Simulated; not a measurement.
# W3N4: the cost of one run

Program: an electronic-structure code. Level of theory: DFT PBE, scalar-relativistic, plane waves, PAW. These are calculated values, not measurements.

5 further runs of the same task are left out: 5 set aside as unsound or not needed.

## 1. The system as given

The structure is cubic, space group Pm-3m (No. 221). Conventional cell: a = 4.216 Å, b = 4.216 Å, c = 4.216 Å, α = 90.00°, β = 90.00°, γ = 90.00°. W (site symmetry 4/mmm) has 6 N at 2.11 Å in its first shell of neighbours. N (site symmetry m-3m) has 6 W at 2.11 Å in its first shell of neighbours. Around N (site symmetry 4/mmm) lie 4 W at 2.11 Å.

Structure file:

```
W N
1.0
     4.21614    0.00000    0.00000
     0.00000    4.21614    0.00000
     0.00000    0.00000    4.21614
W N
3 4
Direct
  0.50000 0.50000 0.00000
  0.00000 0.50000 0.50000
  0.50000 0.00000 0.50000
  0.50000 0.50000 0.50000
  0.50000 0.00000 0.00000
  0.00000 0.50000 0.00000
  0.00000 0.00000 0.50000
```

This cell was relaxed beforehand with the same method: volume 10.71 Å³/atom, gap on the mesh none (metal).

Bulk energy on matching settings, from an earlier run: -4670.1106 eV/atom.

## 2. The (100) slab

Miller indices refer to the conventional cell of the relaxed bulk, Pm-3m (No. 221): a = 4.216 Å, b = 4.216 Å, c = 4.216 Å, α = 90.00°, β = 90.00°, γ = 90.00°.

The slab is a (100) slab, 10.5 Å thick as cut, with 15 Å of vacuum; its outer planes are WN2 (top) and WN (bottom).

The slab as cut. Its planes from the bottom up:

```
plane  atoms per cell  height over the lowest (Å)
    1            W2N2                        0.00
    2             WN2                        2.11
    3            W2N2                        4.22
    4             WN2                        6.32
    5            W2N2                        8.43
    6             WN2                       10.54
```

## 3. The slab as cut, atoms at the bulk's places

A dipole layer in the vacuum cancels the field that periodic copies would set up if the slab's two faces differ.

Contents of input.yaml:

```yaml
crystal:
  lattice:
    - [4.2161367374, 0.0, 0.0]
    - [0.0, 4.2161367374, 0.0]
    - [0.0, 0.0, 25.5403418435]
  atoms:
    - { symbol: W, position: [0.5, 0.0, 0.2936530782] }
    - { symbol: W, position: [0.0, 0.5, 0.2936530782] }
    - { symbol: "N", position: [0.5, 0.5, 0.2936530782] }
    - { symbol: "N", position: [0.0, 0.0, 0.2936530782] }
    - { symbol: W, position: [0.5, 0.5, 0.3761918469] }
    - { symbol: "N", position: [0.5, 0.0, 0.3761918469] }
    - { symbol: "N", position: [0.0, 0.5, 0.3761918469] }
    - { symbol: W, position: [0.5, 0.0, 0.4587306156] }
    - { symbol: W, position: [0.0, 0.5, 0.4587306156] }
    - { symbol: "N", position: [0.5, 0.5, 0.4587306156] }
    - { symbol: "N", position: [0.0, 0.0, 0.4587306156] }
    - { symbol: W, position: [0.5, 0.5, 0.5412693844] }
    - { symbol: "N", position: [0.5, 0.0, 0.5412693844] }
    - { symbol: "N", position: [0.0, 0.5, 0.5412693844] }
    - { symbol: W, position: [0.5, 0.0, 0.6238081531] }
    - { symbol: W, position: [0.0, 0.5, 0.6238081531] }
    - { symbol: "N", position: [0.5, 0.5, 0.6238081531] }
    - { symbol: "N", position: [0.0, 0.0, 0.6238081531] }
    - { symbol: W, position: [0.5, 0.5, 0.7063469218] }
    - { symbol: "N", position: [0.5, 0.0, 0.7063469218] }
    - { symbol: "N", position: [0.0, 0.5, 0.7063469218] }
basis:
  ecutwfc: 420
kpoints:
  mp_grid: { grid: [8, 8, 1] }
hamiltonian:
  xc: pbe
scf:
  occupations: { method: gaussian, width: 0.1 }
output:
  forces: true
  stress: true
  eigenvalues: true
efield:
  axis: 3
  dipole_correction: true
  ramp_width: 0.04
```

The run is started by

```console
$ dft run input.yaml --threads 2 --pin off --max-ram 5120MiB --backend cpu --events-out ev --progress --plain --runs-dir out
```

What time and memory should one allow on 2 threads of AMD EPYC 9R45 (Zen 5), shared host?

About 15 s, with a peak of 1.2 GiB.
